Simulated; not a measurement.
# C5H11ClO3: one molecule under many settings

Aim: run C5H11ClO3 under a spread of inputs, and see what each costs and gives.

Method: the settings change from run to run; program: unnamed code, Gaussian basis.

## 1. The molecule

An earlier PBE0-D4 in a triple-zeta def2 set relaxation fixed the geometry.

20 atoms, charge 0, spin multiplicity 1.

Atoms are counted from 1 here; the program's logs count them from 0.

Bond lengths: C1–O2 1.411 Å, C1–H10 1.094 Å, C1–H11 1.089 Å, C1–H12 1.095 Å, O2–C3 1.388 Å, C3–C4 1.531 Å, C3–O6 1.391 Å, C3–O8 1.385 Å, C4–Cl5 1.772 Å, C4–H13 1.087 Å, C4–H14 1.088 Å, O6–C7 1.415 Å, C7–H15 1.092 Å, C7–H16 1.089 Å, C7–H17 1.094 Å, O8–C9 1.416 Å, C9–H18 1.090 Å, C9–H19 1.091 Å and more. Angles: O2–C1–H10 111.4°, O2–C1–H11 106.4°, O2–C1–H12 111.3°, H10–C1–H11 109.2°, H10–C1–H12 109.7°, H11–C1–H12 108.7°, C1–O2–C3 115.9°, O2–C3–C4 114.4°, O2–C3–O6 112.2°, O2–C3–O8 108.0°, C4–C3–O6 102.5°, C4–C3–O8 110.7°, O6–C3–O8 109.0°, C3–C4–Cl5 112.4°, C3–C4–H13 107.8°, C3–C4–H14 110.8°, Cl5–C4–H13 108.1°, Cl5–C4–H14 108.1° and more.

As a file:

```
C    -0.83596    1.92211    0.23334
O    -0.47302    0.61910    0.63401
C     0.36586   -0.07022   -0.23052
C     1.64765    0.68040   -0.60014
Cl    2.54698    1.22611    0.82582
O    -0.22270   -0.28803   -1.47188
C    -1.37370   -1.11103   -1.45223
O     0.66429   -1.29292    0.34811
C     0.48427   -1.46531    1.74238
H    -1.18372    1.93876   -0.80360
H    -1.64952    2.23000    0.88895
H    -0.00310    2.62213    0.35448
H     2.28298   -0.00121   -1.15964
H     1.42273    1.55190   -1.21105
H    -1.12262   -2.12940   -1.14880
H    -1.75861   -1.11716   -2.47096
H    -2.13743   -0.71152   -0.77863
H     0.89772   -2.44899    1.96404
H     1.02019   -0.70950    2.31825
H    -0.57227   -1.44519    2.01808
```

## 2. wB97X-V/6-31++G**

Options: density fitting with def2-universal-jkfit, a point charge of 0.50 e beside it.

in.yaml reads:

```yaml
crystal:
  periodic: [false, false, false]
  atoms:
    - {symbol: C, position_ang: [-0.835958, 1.922106, 0.233345]}
    - {symbol: O, position_ang: [-0.473024, 0.619103, 0.634007]}
    - {symbol: C, position_ang: [0.365860, -0.070218, -0.230522]}
    - {symbol: C, position_ang: [1.647648, 0.680398, -0.600136]}
    - {symbol: Cl, position_ang: [2.546984, 1.226112, 0.825818]}
    - {symbol: O, position_ang: [-0.222701, -0.288033, -1.471876]}
    - {symbol: C, position_ang: [-1.373699, -1.111027, -1.452234]}
    - {symbol: O, position_ang: [0.664287, -1.292924, 0.348109]}
    - {symbol: C, position_ang: [0.484269, -1.465310, 1.742377]}
    - {symbol: H, position_ang: [-1.183718, 1.938758, -0.803598]}
    - {symbol: H, position_ang: [-1.649517, 2.230002, 0.888950]}
    - {symbol: H, position_ang: [-0.003104, 2.622134, 0.354479]}
    - {symbol: H, position_ang: [2.282978, -0.001212, -1.159637]}
    - {symbol: H, position_ang: [1.422727, 1.551900, -1.211054]}
    - {symbol: H, position_ang: [-1.122622, -2.129404, -1.148797]}
    - {symbol: H, position_ang: [-1.758609, -1.117157, -2.470956]}
    - {symbol: H, position_ang: [-2.137431, -0.711520, -0.778627]}
    - {symbol: H, position_ang: [0.897716, -2.448989, 1.964038]}
    - {symbol: H, position_ang: [1.020186, -0.709498, 2.318245]}
    - {symbol: H, position_ang: [-0.572269, -1.445190, 2.018078]}
basis:
  gaussian: {orbitals: "6-31++G**", fitting: {mean_field: def2-universal-jkfit}, point_charges: [{charge: 0.50, position_ang: [7.309, -0.643, 0.565]}]}
hamiltonian: {xc: {name: wB97X-V}}
output: {forces: true}
```

Run with:

```sh
$ dft run in.yaml --threads 4 --pin off --events-out ev --progress --plain --max-ram 41984MiB --backend cpu
```

Standard output, shortened:

```text
Functional definition: wB97X-V
  name "wB97X-V"
  cite "Mardirossian & Head-Gordon, Phys. Chem. Chem. Phys. 16, 9904 (2014) doi:10.1039/C3CP54374A"
  cite "Becke, J. Chem. Phys. 107, 8554 (1997) doi:10.1063/1.475007"
  cite "Vydrov & Van Voorhis, J. Chem. Phys. 133, 244103 (2010) doi:10.1063/1.3521275"
[...]
      + integral(e_c_pw_opposite_spin*poly(b97_u_opposite, cos0, cos1)) + vv10(b, c)
932 factors; integrals over basis functions are off by at most 2.0e-1 eV
932 factors; integrals over basis functions are off by at most 2.1e-5 eV
[...]
mean field -24022.73107267 eV, -882.8190837288 hartree, gradient 3.9e-5 eV, S^2 0.000000; 0 other end points of the search recorded, 0 dependent functions left out
[...]
reference -24022.73106781 eV, -882.8190835501 hartree; 41, 41 occupied and 200, 200 virtual orbitals, 932 factors
Total energy: -24022.73106781 eV, -882.8190835501 hartree
Atom 0 at    -0.835958     1.922106     0.233345 Å, force    -0.153468     0.381923    -0.107918 eV/Å
Atom 1 at    -0.473024     0.619103     0.634007 Å, force    -0.028066    -0.235031     0.335967 eV/Å
Atom 2 at     0.365860    -0.070218    -0.230522 Å, force    -0.020603     0.038031    -0.080706 eV/Å
Atom 3 at     1.647648     0.680398    -0.600136 Å, force     0.026494     0.038458    -0.186461 eV/Å
Atom 4 at     2.546984     1.226112     0.825818 Å, force     0.229961     0.088047     0.285777 eV/Å
Atom 5 at    -0.222701    -0.288033    -1.471876 Å, force     0.255421     0.226270    -0.270256 eV/Å
Atom 6 at    -1.373699    -1.111027    -1.452234 Å, force    -0.346562    -0.237620    -0.017829 eV/Å
Atom 7 at     0.664287    -1.292924     0.348109 Å, force     0.213957    -0.282951    -0.246626 eV/Å
Atom 8 at     0.484269    -1.465310     1.742377 Å, force    -0.069200    -0.083540     0.379987 eV/Å
Atom 9 at    -1.183718     1.938758    -0.803598 Å, force    -0.043903    -0.020645    -0.125265 eV/Å
Atom 10 at    -1.649517     2.230002     0.888950 Å, force    -0.085105     0.024550     0.081517 eV/Å
Atom 11 at    -0.003104     2.622134     0.354479 Å, force     0.097984     0.083954     0.030656 eV/Å
Atom 12 at     2.282978    -0.001212    -1.159637 Å, force     0.045546    -0.098579    -0.092951 eV/Å
Atom 13 at     1.422727     1.551900    -1.211054 Å, force    -0.027550     0.105103    -0.083069 eV/Å
Atom 14 at    -1.122622    -2.129404    -1.148797 Å, force     0.054929    -0.111238     0.034975 eV/Å
Atom 15 at    -1.758609    -1.117157    -2.470956 Å, force    -0.030342     0.009346    -0.117114 eV/Å
Atom 16 at    -2.137431    -0.711520    -0.778627 Å, force    -0.072917     0.071783     0.080971 eV/Å
Atom 17 at     0.897716    -2.448989     1.964038 Å, force     0.040486    -0.124761     0.011518 eV/Å
Atom 18 at     1.020186    -0.709498     2.318245 Å, force     0.058359     0.107466     0.069248 eV/Å
Atom 19 at    -0.572269    -1.445190     2.018078 Å, force    -0.113889     0.008407     0.012258 eV/Å
Dipole moment:    -0.549490     0.082577    -0.097546 e Å
```

Run time: 12 s. Hardware: 4 threads of AMD EPYC 7R13, shared host.

Largest force 0.435 eV/Å, dipole 2.71 D.

## 3. RPA/def2-TZVP

Options: correlated electrons set to all.

Changes to in.yaml since step 2:

```diff
@@ -24,4 +24,4 @@
 basis:
-  gaussian: {orbitals: "6-31++G**", fitting: {mean_field: def2-universal-jkfit}, point_charges: [{charge: 0.50, position_ang: [7.309, -0.643, 0.565]}]}
-hamiltonian: {xc: {name: wB97X-V}}
-output: {forces: true}
+  gaussian: {orbitals: def2-TZVP}
+hamiltonian: {xc: {name: HF}}
+correlation: {method: rpa, electrons: all}
```

Run with:

```sh
$ dft run in.yaml --threads 4 --pin off --events-out ev --progress --plain --max-ram 41984MiB --backend cuda --devices 0, --max-vram 37GiB
```

Standard output:

```text
Functional definition: HF
  name "HF"
  cite "Fock, Z. Phys. 61, 126 (1930) doi:10.1007/BF01340294"
  parent pbe
  exchange = exact_x
  correlation = 0
2392 factors; integrals over basis functions are off by at most 1.2e-3 eV
mean field evaluation 1: about -23939.8467 eV, gradient 4.6e1 eV
mean field evaluation 2: about -23940.4199 eV, gradient 4.7e1 eV
mean field evaluation 4: about -23945.3922 eV, gradient 6.0e0 eV
mean field evaluation 8: about -23945.4862 eV, gradient 2.9e-1 eV
mean field -23945.48653975 eV, -879.9803995022 hartree, gradient 2.4e-6 eV, S^2 0.000000; 0 other end points of the search recorded, 0 dependent functions left out
reference -23945.48653975 eV, -879.9803995022 hartree; 41, 41 occupied and 310, 310 virtual orbitals, 2392 factors
Total energy: -24010.52134661 eV, -882.3703845719 hartree
```

Wall time 2.9 s (1 × H100 (card shared with other runs) with 4 threads of AMD EPYC 7R13, shared host); peak host memory 1.8 GiB.

## 4. B2PLYP/cc-pVDZ

This run has density fitting with def2-universal-jkfit.

Changes to in.yaml since step 3:

```diff
@@ -24,4 +24,4 @@
 basis:
-  gaussian: {orbitals: def2-TZVP}
-hamiltonian: {xc: {name: HF}}
-correlation: {method: rpa, electrons: all}
+  gaussian: {orbitals: cc-pVDZ, fitting: {mean_field: def2-universal-jkfit}}
+hamiltonian: {xc: {name: B2PLYP}}
+output: {forces: true}
```

Run with:

```sh
$ dft run in.yaml --threads 4 --pin off --events-out ev --progress --plain --max-ram 41984MiB --backend cpu
```

Standard output, shortened:

```text
Functional definition: B2PLYP
  name "B2PLYP"
  cite "Grimme, J. Chem. Phys. 124, 034108 (2006) doi:10.1063/1.2148954"
  cite "Becke, Phys. Rev. A 38, 3098 (1988) doi:10.1103/PhysRevA.38.3098"
  cite "Lee, Yang & Parr, Phys. Rev. B 37, 785 (1988) doi:10.1103/PhysRevB.37.785"
[...]
932 factors; integrals over basis functions are off by at most 2.4e-1 eV
[...]
mean field -24000.10778008 eV, -881.9876930608 hartree, gradient 3.3e-6 eV, S^2 0.000000; 0 other end points of the search recorded, 0 dependent functions left out
13 core orbitals not correlated: weight in the atoms' cores, before any rotation towards them, 1.000 or more for the frozen orbitals, at most 0.000 for the correlated occupied ones
reference -24000.10797563 eV, -881.9877002471 hartree; 28, 28 occupied and 144, 144 virtual orbitals, 932 factors
second order -46.12497078 eV of doubles, -0.00000000 eV of singles
[...]
Atom 10 at    -1.649517     2.230002     0.888950 Å, force    -0.217743     0.087442     0.173543 eV/Å
Atom 11 at    -0.003104     2.622134     0.354479 Å, force     0.190237     0.197744     0.021615 eV/Å
Atom 12 at     2.282978    -0.001212    -1.159637 Å, force     0.155507    -0.187901    -0.168239 eV/Å
Atom 13 at     1.422727     1.551900    -1.211054 Å, force    -0.049396     0.212685    -0.186207 eV/Å
Atom 14 at    -1.122622    -2.129404    -1.148797 Å, force     0.049567    -0.264124     0.092410 eV/Å
Atom 15 at    -1.758609    -1.117157    -2.470956 Å, force    -0.105031     0.001296    -0.270521 eV/Å
Atom 16 at    -2.137431    -0.711520    -0.778627 Å, force    -0.198951     0.083572     0.178536 eV/Å
Atom 17 at     0.897716    -2.448989     1.964038 Å, force     0.108175    -0.265352     0.058634 eV/Å
Atom 18 at     1.020186    -0.709498     2.318245 Å, force     0.122289     0.183211     0.171488 eV/Å
Atom 19 at    -0.572269    -1.445190     2.018078 Å, force    -0.271513     0.005959     0.102444 eV/Å
Dipole moment:    -0.378871     0.061060    -0.078813 e Å
```

Run time: 8.5 s. Hardware: 4 threads of AMD EPYC 7R13, shared host.

Largest force 0.605 eV/Å, dipole 1.88 D.

## 5. PBEsol/cc-pVDZ

This run has unrestricted orbitals, atoms shaken by 0.08 Å, density fitting with def2-universal-jkfit, the search for lower states set to light.

in.yaml reads:

```yaml
crystal:
  periodic: [false, false, false]
  atoms:
    - {symbol: C, position_ang: [-0.856590, 1.896010, 0.341053]}
    - {symbol: O, position_ang: [-0.355158, 0.684637, 0.652778]}
    - {symbol: C, position_ang: [0.307313, -0.020517, -0.222638]}
    - {symbol: C, position_ang: [1.727402, 0.724674, -0.531266]}
    - {symbol: Cl, position_ang: [2.494507, 1.260702, 0.762984]}
    - {symbol: O, position_ang: [-0.046639, -0.081907, -1.410103]}
    - {symbol: C, position_ang: [-1.310919, -1.127671, -1.517884]}
    - {symbol: O, position_ang: [0.671425, -1.266856, 0.423700]}
    - {symbol: C, position_ang: [0.551278, -1.418301, 1.779795]}
    - {symbol: H, position_ang: [-1.242841, 1.962800, -0.797568]}
    - {symbol: H, position_ang: [-1.595413, 2.244307, 0.842468]}
    - {symbol: H, position_ang: [0.078068, 2.459722, 0.229492]}
    - {symbol: H, position_ang: [2.283636, 0.147204, -0.930877]}
    - {symbol: H, position_ang: [1.413458, 1.660383, -1.326450]}
    - {symbol: H, position_ang: [-1.180993, -2.039993, -1.236770]}
    - {symbol: H, position_ang: [-1.843150, -1.149445, -2.460429]}
    - {symbol: H, position_ang: [-1.931737, -0.692796, -0.770159]}
    - {symbol: H, position_ang: [1.013449, -2.582817, 2.032478]}
    - {symbol: H, position_ang: [1.051330, -0.786540, 2.248669]}
    - {symbol: H, position_ang: [-0.557025, -1.471894, 1.968225]}
basis:
  gaussian: {orbitals: cc-pVDZ, fitting: {mean_field: def2-universal-jkfit}}
magnetization: {spin_polarized: true, initial_magnetization: 0}
hamiltonian: {xc: {name: PBEsol}}
scf: {lower_state_search: light}
output: {forces: true}
```

Same command.

Standard output, shortened:

```text
Functional definition: PBEsol
  name "PBEsol"
  cite "Perdew et al., Phys. Rev. Lett. 100, 136406 (2008) doi:10.1103/PhysRevLett.100.136406"
  cite "Perdew, Burke & Ernzerhof, Phys. Rev. Lett. 77, 3865 (1996) doi:10.1103/PhysRevLett.77.3865"
  parent pbesol
[...]
932 factors; integrals over basis functions are off by at most 3.1e-1 eV
[...]
mean field -23940.79039853 eV, -879.8078194956 hartree, gradient 2.9e-5 eV, S^2 0.000000; 0 other end points of the search recorded, 0 dependent functions left out
[...]
reference -23940.79043980 eV, -879.8078210122 hartree; 41, 41 occupied and 144, 144 virtual orbitals, 932 factors
Total energy: -23940.79043980 eV, -879.8078210122 hartree
Atom 0 at    -0.856590     1.896010     0.341053 Å, force     5.423784    -0.629703    -8.123690 eV/Å
Atom 1 at    -0.355158     0.684637     0.652778 Å, force    -3.398767    -1.522175     4.079353 eV/Å
[...]
Atom 10 at    -1.595413     2.244307     0.842468 Å, force    -5.246426     2.402520     4.727831 eV/Å
Atom 11 at     0.078068     2.459722     0.229492 Å, force    -0.128915     1.735300     0.463704 eV/Å
Atom 12 at     2.283636     0.147204    -0.930877 Å, force     7.442052    -8.499013    -6.458668 eV/Å
Atom 13 at     1.413458     1.660383    -1.326450 Å, force     0.952853    -2.212982     1.760076 eV/Å
Atom 14 at    -1.180993    -2.039993    -1.236770 Å, force     2.333322    -6.675648     2.106115 eV/Å
Atom 15 at    -1.843150    -1.149445    -2.460429 Å, force     0.228963     0.757245    -1.068542 eV/Å
Atom 16 at    -1.931737    -0.692796    -0.770159 Å, force    -1.300895     0.682570     0.937570 eV/Å
Atom 17 at     1.013449    -2.582817     2.032478 Å, force    -1.119741     2.909706    -0.562480 eV/Å
Atom 18 at     1.051330    -0.786540     2.248669 Å, force     4.831913     6.553006     5.298388 eV/Å
Atom 19 at    -0.557025    -1.471894     1.968225 Å, force     0.463238     0.167250     0.957280 eV/Å
Dipole moment:    -0.579134    -0.061978    -0.141616 e Å
```

Wall time 3.6 s (4 threads of AMD EPYC 7R13, shared host).

Largest force 13.816 eV/Å, dipole 2.88 D, ⟨S²⟩ 0.000.

## 6. wB97M-V/x2c-TZVPPall

This run has unrestricted orbitals, density fitting with def2-universal-jkfit, finite nuclei.

in.yaml reads:

```yaml
crystal:
  periodic: [false, false, false]
  atoms:
    - {symbol: C, position_ang: [-0.835958, 1.922106, 0.233345]}
    - {symbol: O, position_ang: [-0.473024, 0.619103, 0.634007]}
    - {symbol: C, position_ang: [0.365860, -0.070218, -0.230522]}
    - {symbol: C, position_ang: [1.647648, 0.680398, -0.600136]}
    - {symbol: Cl, position_ang: [2.546984, 1.226112, 0.825818]}
    - {symbol: O, position_ang: [-0.222701, -0.288033, -1.471876]}
    - {symbol: C, position_ang: [-1.373699, -1.111027, -1.452234]}
    - {symbol: O, position_ang: [0.664287, -1.292924, 0.348109]}
    - {symbol: C, position_ang: [0.484269, -1.465310, 1.742377]}
    - {symbol: H, position_ang: [-1.183718, 1.938758, -0.803598]}
    - {symbol: H, position_ang: [-1.649517, 2.230002, 0.888950]}
    - {symbol: H, position_ang: [-0.003104, 2.622134, 0.354479]}
    - {symbol: H, position_ang: [2.282978, -0.001212, -1.159637]}
    - {symbol: H, position_ang: [1.422727, 1.551900, -1.211054]}
    - {symbol: H, position_ang: [-1.122622, -2.129404, -1.148797]}
    - {symbol: H, position_ang: [-1.758609, -1.117157, -2.470956]}
    - {symbol: H, position_ang: [-2.137431, -0.711520, -0.778627]}
    - {symbol: H, position_ang: [0.897716, -2.448989, 1.964038]}
    - {symbol: H, position_ang: [1.020186, -0.709498, 2.318245]}
    - {symbol: H, position_ang: [-0.572269, -1.445190, 2.018078]}
basis:
  gaussian: {orbitals: x2c-TZVPPall, fitting: {mean_field: def2-universal-jkfit}, nuclear_model: gaussian}
magnetization: {spin_polarized: true, initial_magnetization: 0}
hamiltonian: {xc: {name: wB97M-V}}
output: {forces: true}
```

Run with:

```sh
$ dft run in.yaml --threads 4 --pin off --events-out ev --progress --plain --max-ram 41984MiB --backend cuda --devices 0, --max-vram 37GiB
```

Standard output:

```text
Functional definition: wB97M-V
  name "wB97M-V"
  cite "Mardirossian & Head-Gordon, J. Chem. Phys. 144, 214110 (2016) doi:10.1063/1.4952647"
  cite "Becke, J. Chem. Phys. 107, 8554 (1997) doi:10.1063/1.475007"
  cite "Vydrov & Van Voorhis, J. Chem. Phys. 133, 244103 (2010) doi:10.1063/1.3521275"
  # Of w^i u^j: cxij and so on, Table III.
  parameter omega = 0.3/bohr
  parameter cx = 0.15
  parameter cx01 = 1.007
  parameter cx10 = 0.259
  parameter css00 = 0.443
  parameter css04 = -1.437
  parameter css10 = -4.535
  parameter css20 = -3.390
  parameter css43 = 4.278
  parameter cos00 = 1.000
  parameter cos10 = 1.358
  parameter cos20 = 2.924
  parameter cos21 = -8.812
  parameter cos60 = -1.390
  parameter cos61 = 9.142
  parameter b = 6.0
  parameter c = 0.01
  gx(w, u) = 1 - cx + cx01*u + cx10*w
  gss(w, u) = css00 + css04*u^4 + css10*w + css20*w^2 + css43*w^4*u^3
  gos(w, u) = cos00 + cos10*w + (cos20 + cos21*u)*w^2 + (cos60 + cos61*u)*w^6
  exchange = spin_sum(e_x_unif_sr(omega)*gx(b97_w, b97_u_x)) + cx*exact_x_sr(omega) + exact_x_lr(omega)
  correlation = spin_sum(e_c_pw_mod_same_spin*gss(b97_w, b97_u_same))
      + integral(e_c_pw_mod_opposite_spin*gos(b97_w_opposite, b97_u_opposite)) + vv10(b, c)
932 factors; integrals over basis functions are off by at most 1.4e0 eV
932 factors; integrals over basis functions are off by at most 6.6e-7 eV
mean field evaluation 1: about -24065.8167 eV, gradient 4.1e1 eV
mean field evaluation 2: about -24068.1436 eV, gradient 3.5e1 eV
mean field evaluation 4: about -24072.1210 eV, gradient 1.5e0 eV
mean field evaluation 8: about -24072.1463 eV, gradient 8.7e-2 eV
mean field evaluation 16: about -24072.1463 eV, gradient 2.7e-5 eV
mean field -24072.14634555 eV, -884.6350615122 hartree, gradient 2.7e-5 eV, S^2 0.000000; 0 other end points of the search recorded, 0 dependent functions left out
the calculation of the forces begins
reference -24072.14640524 eV, -884.6350637058 hartree; 41, 41 occupied and 403, 403 virtual orbitals, 932 factors
Total energy: -24072.14640524 eV, -884.6350637058 hartree
Relativity: scalar
Atom 0 at    -0.835958     1.922106     0.233345 Å, force    -0.087952     0.310909    -0.092748 eV/Å
Atom 1 at    -0.473024     0.619103     0.634007 Å, force    -0.054244    -0.153273     0.200965 eV/Å
Atom 2 at     0.365860    -0.070218    -0.230522 Å, force     0.154927     0.099121    -0.053416 eV/Å
Atom 3 at     1.647648     0.680398    -0.600136 Å, force     0.015967     0.020317    -0.219232 eV/Å
Atom 4 at     2.546984     1.226112     0.825818 Å, force     0.052959     0.034549     0.149221 eV/Å
Atom 5 at    -0.222701    -0.288033    -1.471876 Å, force     0.088781     0.107036    -0.163233 eV/Å
Atom 6 at    -1.373699    -1.111027    -1.452234 Å, force    -0.256039    -0.186478     0.000325 eV/Å
Atom 7 at     0.664287    -1.292924     0.348109 Å, force     0.087081    -0.146638    -0.184466 eV/Å
Atom 8 at     0.484269    -1.465310     1.742377 Å, force    -0.040656    -0.051339     0.342153 eV/Å
Atom 9 at    -1.183718     1.938758    -0.803598 Å, force     0.029988    -0.003309     0.079223 eV/Å
Atom 10 at    -1.649517     2.230002     0.888950 Å, force     0.070790    -0.022853    -0.060000 eV/Å
Atom 11 at    -0.003104     2.622134     0.354479 Å, force    -0.062251    -0.060838    -0.013303 eV/Å
Atom 12 at     2.282978    -0.001212    -1.159637 Å, force    -0.073231     0.052071     0.042143 eV/Å
Atom 13 at     1.422727     1.551900    -1.211054 Å, force     0.005997    -0.085406     0.042655 eV/Å
Atom 14 at    -1.122622    -2.129404    -1.148797 Å, force    -0.023364     0.088132    -0.025631 eV/Å
Atom 15 at    -1.758609    -1.117157    -2.470956 Å, force     0.027733    -0.004021     0.093816 eV/Å
Atom 16 at    -2.137431    -0.711520    -0.778627 Å, force     0.059977    -0.026833    -0.049320 eV/Å
Atom 17 at     0.897716    -2.448989     1.964038 Å, force    -0.038657     0.089446    -0.014024 eV/Å
Atom 18 at     1.020186    -0.709498     2.318245 Å, force    -0.048989    -0.060243    -0.048907 eV/Å
Atom 19 at    -0.572269    -1.445190     2.018078 Å, force     0.091181    -0.000349    -0.026222 eV/Å
Dipole moment:    -0.365474     0.073538    -0.071188 e Å
```

Wall time 6 s (1 × H100 (card shared with other runs) with 4 threads of AMD EPYC 7R13, shared host).

Largest force 0.348 eV/Å, dipole 1.82 D, ⟨S²⟩ 0.000.

(Continued in part 2 of 2.)
